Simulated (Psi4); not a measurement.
# CBrF3 (SMILES FC(F)(F)Br): M06-2X/def2-SVP

Aim: the energy change on altering one bond length of CBrF3 at M06-2X/def2-SVP, from 2 runs. 

The results are computed with Psi4 1.11.

2 further runs of the same task are left out: 2 set aside as unsound or not needed.

**Experimental background.**

NIST CCCBDB quotes, for the gas: dipole moment 0.64 D.

The results are compared with them further down.

### 1 The structure to begin with

CBrF3 has 5 atoms, charge 0, and is taken as a singlet. SMILES: `FC(F)(F)Br`. The shape is that of a PBE0-D4/def2-TZVP optimisation.

Bond lengths: F1–C2 1.321 Å, C2–F3 1.321 Å, C2–F4 1.321 Å, C2–Br5 1.931 Å. Angles: F1–C2–F3 108.8°, F1–C2–F4 108.8°, F1–C2–Br5 110.1°, F3–C2–F4 108.8°, F3–C2–Br5 110.1°, F4–C2–Br5 110.1°.

### 2 A single-point energy at M06-2X/def2-SVP

Contents of cbrf3.json:

```json
{
 "schema_name": "qcschema_input",
 "schema_version": 1,
 "molecule": {
  "schema_name": "qcschema_molecule",
  "schema_version": 2,
  "symbols": ["F", "C", "F", "F", "Br"],
  "geometry": [0.06991987, 0.10202631, 2.57469515, 0.07710083, -0.17650042, 0.09431623, -1.33002704, -2.15116973, -0.49775386, 2.41786678, -0.6009896, -0.66096951, -1.23486043, 2.82665234, -1.51025022],
  "molecular_charge": 0,
  "molecular_multiplicity": 1,
  "fix_symmetry": "c1"
 },
 "driver": "energy",
 "model": {
  "method": "m06-2x",
  "basis": "def2-SVP"
 },
 "keywords": {
  "reference": "rks",
  "puream": true,
  "e_convergence": 1e-09,
  "d_convergence": 1e-08,
  "scf_type": "pk",
  "dft_radial_points": 99,
  "dft_spherical_points": 590
 }
}
```

Command:

```bash
$ psi4 --qcschema cbrf3.json -n 1 --memory 2200MB
```

stdout:

```text
[...]
  Running in c1 symmetry.
[...]
  Nuclear repulsion =  368.321308414736336
[...]
  Multiplicity = 1
[...]
  Nalpha       = 34
  Nbeta        = 34
[...]
    Number of basis functions: 88
[...]
   @RKS iter   1: -2910.79247194962363   -1.35820e+00   1.53050e-02 ADIIS/DIIS
[...]
   @RKS iter  10: -2911.14513354233713   -3.68345e-11   8.99276e-09 DIIS
[...]
    Orbital Energies [Eh]
    ---------------------
    Doubly Occupied:
       1A   -485.307484     2A    -63.341045     3A    -57.179264
       4A    -57.176584     5A    -57.176584     6A    -25.314030
       7A    -25.313985     8A    -25.313978     9A    -10.867993
      10A     -9.047682    11A     -6.875457    12A     -6.863761
      13A     -6.863761    14A     -2.907560    15A     -2.903561
      16A     -2.903561    17A     -2.893367    18A     -2.893367
      19A     -1.485830    20A     -1.384588    21A     -1.384585
      22A     -0.930333    23A     -0.810012    24A     -0.726132
      25A     -0.726129    26A     -0.684291    27A     -0.598844
      28A     -0.598839    29A     -0.560901    30A     -0.560900
      31A     -0.537398    32A     -0.468994    33A     -0.382465
      34A     -0.382464
[...]
  @RKS Final Energy: -2911.14513354233713
   => Energetics <=
    Nuclear Repulsion Energy =            368.3213084147363361
    One-Electron Energy =               -4783.8913990180781184
    Two-Electron Energy =                1565.0747979449774903
    DFT Exchange-Correlation Energy =     -60.6498408839730700
    Empirical Dispersion Energy =           0.0000000000000000
    VV10 Nonlocal Energy =                  0.0000000000000000
    Total Energy =                      -2911.1451335423371347
[...]
 Multipole Moments:
 ------------------------------------------------------------------------------------
     Multipole            Electronic (a.u.)      Nuclear  (a.u.)        Total (a.u.)
 ------------------------------------------------------------------------------------
 L = 1.  Multiply by 2.5417464519 to convert [e a0] to [Debye]
 Dipole X            :         -1.9864218            1.9269298           -0.0594921
 Dipole Y            :          4.5469820           -4.4108287            0.1361533
 Dipole Z            :         -2.4294136            2.3566745           -0.0727391
 Magnitude           :                                                    0.1654328
[...]
```

The result, in JSON:

```text
{
 "driver": "energy",
 "model": {
  "method": "m06-2x",
  "basis": "def2-SVP"
 },
 "success": true,
 "return_result": -2911.145133542337,
 "properties": {
  "calcinfo_nbasis": 88,
  "calcinfo_nmo": 88,
  "calcinfo_nalpha": 34,
  "calcinfo_nbeta": 34,
  "calcinfo_natom": 5,
  "nuclear_repulsion_energy": 368.32130841473634,
  "return_energy": -2911.145133542337,
  "scf_one_electron_energy": -4783.891399018078,
  "scf_two_electron_energy": 1565.0747979449775,
  "scf_xc_energy": -60.64984088397307,
  "scf_dipole_moment": [-0.05949208174717291, 0.1361533451439607, -0.0727390733891804],
  "scf_total_energy": -2911.145133542337,
  "scf_iterations": 10
 }
}
```

It took 12 s on 1 thread of Intel Xeon 6975P-C (Granite Rapids), shared host; peak memory 1 GiB.

### 3 The distorted shape: energy and gradient at M06-2X/def2-SVP

Contents of cbrf3.dat:

```
memory 2200 mb

molecule system {
  F      0.260412     0.367511     1.456474
  C      0.264212     0.220121     0.143914
  F     -0.703820    -1.138350    -0.263400
  F      1.502892    -0.004509    -0.255766
  Br    -0.430048     1.809321    -0.705186
  symmetry c1
  no_reorient
  no_com
}

set globals {
  basis                def2-SVP
  reference            rks
  puream               true
  e_convergence        1e-09
  d_convergence        1e-08
  scf_type             pk
  dft_radial_points    99
  dft_spherical_points 590
}

energy_value, wavefunction = gradient('m06-2x', return_wfn=True)
```

Command:

```bash
$ psi4 cbrf3.dat cbrf3.out -n 1
```

cbrf3.out, shortened:

```text
[...]
  Running in c1 symmetry.
[...]
  Nuclear repulsion =  351.662603009388931
[...]
  Multiplicity = 1
[...]
  Nalpha       = 34
  Nbeta        = 34
[...]
    Number of basis functions: 88
[...]
   @RKS iter   1: -2910.68356556402341   -1.68975e+00   1.55854e-02 DIIS/ADIIS
[...]
   @RKS iter  12: -2911.07898192726907   -9.09495e-12   3.97732e-09 DIIS
[...]
  @RKS Final Energy: -2911.07898192726907
   => Energetics <=
    Nuclear Repulsion Energy =            351.6626030093889312
    One-Electron Energy =               -4750.4479561463376740
    Two-Electron Energy =                1548.2864539207748749
    DFT Exchange-Correlation Energy =     -60.5800827110948958
    Empirical Dispersion Energy =           0.0000000000000000
    VV10 Nonlocal Energy =                  0.0000000000000000
    Total Energy =                      -2911.0789819272690693
[...]
 Multipole Moments:
 ------------------------------------------------------------------------------------
     Multipole            Electronic (a.u.)      Nuclear  (a.u.)        Total (a.u.)
 ------------------------------------------------------------------------------------
 L = 1.  Multiply by 2.5417464519 to convert [e a0] to [Debye]
 Dipole X            :          7.6756874           -7.4286117            0.2470757
 Dipole Y            :       -108.2057306          108.9782928            0.7725622
 Dipole Z            :         29.0796791          -29.0682473            0.0114319
 Magnitude           :                                                    0.8111901
[...]
  -Total Gradient:
     Atom            X                  Y                   Z
    ------   -----------------  -----------------  -----------------
       1        0.008503077733     0.016597266995     0.028581902209
       2        0.026989508069     0.048416422052     0.009064052766
       3       -0.068900462009    -0.093420048565    -0.029702665324
       4        0.032489063118     0.009414823056    -0.004482058285
       5        0.000760424367     0.019212380643    -0.003624300993
[...]
```

Wall time 16 s (1 thread of Intel Xeon 6975P-C (Granite Rapids), shared host); peak memory 0.97 GiB.

### 4 What came out

At M06-2X/def2-SVP:

```
                                                         quantity           value
                                        first shape: total energy  -2911.14513 Eh
                                       first shape: dipole moment          0.42 D
                                         first shape: HOMO energy       -10.41 eV
                                         first shape: LUMO energy         0.38 eV
                                       first shape: HOMO–LUMO gap        10.78 eV
                                    distorted shape: total energy  -2911.07898 Eh
                                   distorted shape: dipole moment          2.06 D
                                     distorted shape: HOMO energy       -10.82 eV
                                     distorted shape: LUMO energy        -0.97 eV
                                   distorted shape: HOMO–LUMO gap         9.85 eV
                        distorted shape: largest force on an atom      6.161 eV/Å
energy change with the C2–F3 bond stretched from 1.321 to 1.717 Å        1.800 eV
```

With the C2–F3 bond stretched from 1.321 to 1.717 Å the energy rises by 1.80 eV (174 kJ/mol). The first shape isn't relaxed at this level, so the change isn't measured from a minimum. The measured dipole moment is 0.64 D (NIST CCCBDB); the computed value is 0.22 D (34 %) too low.
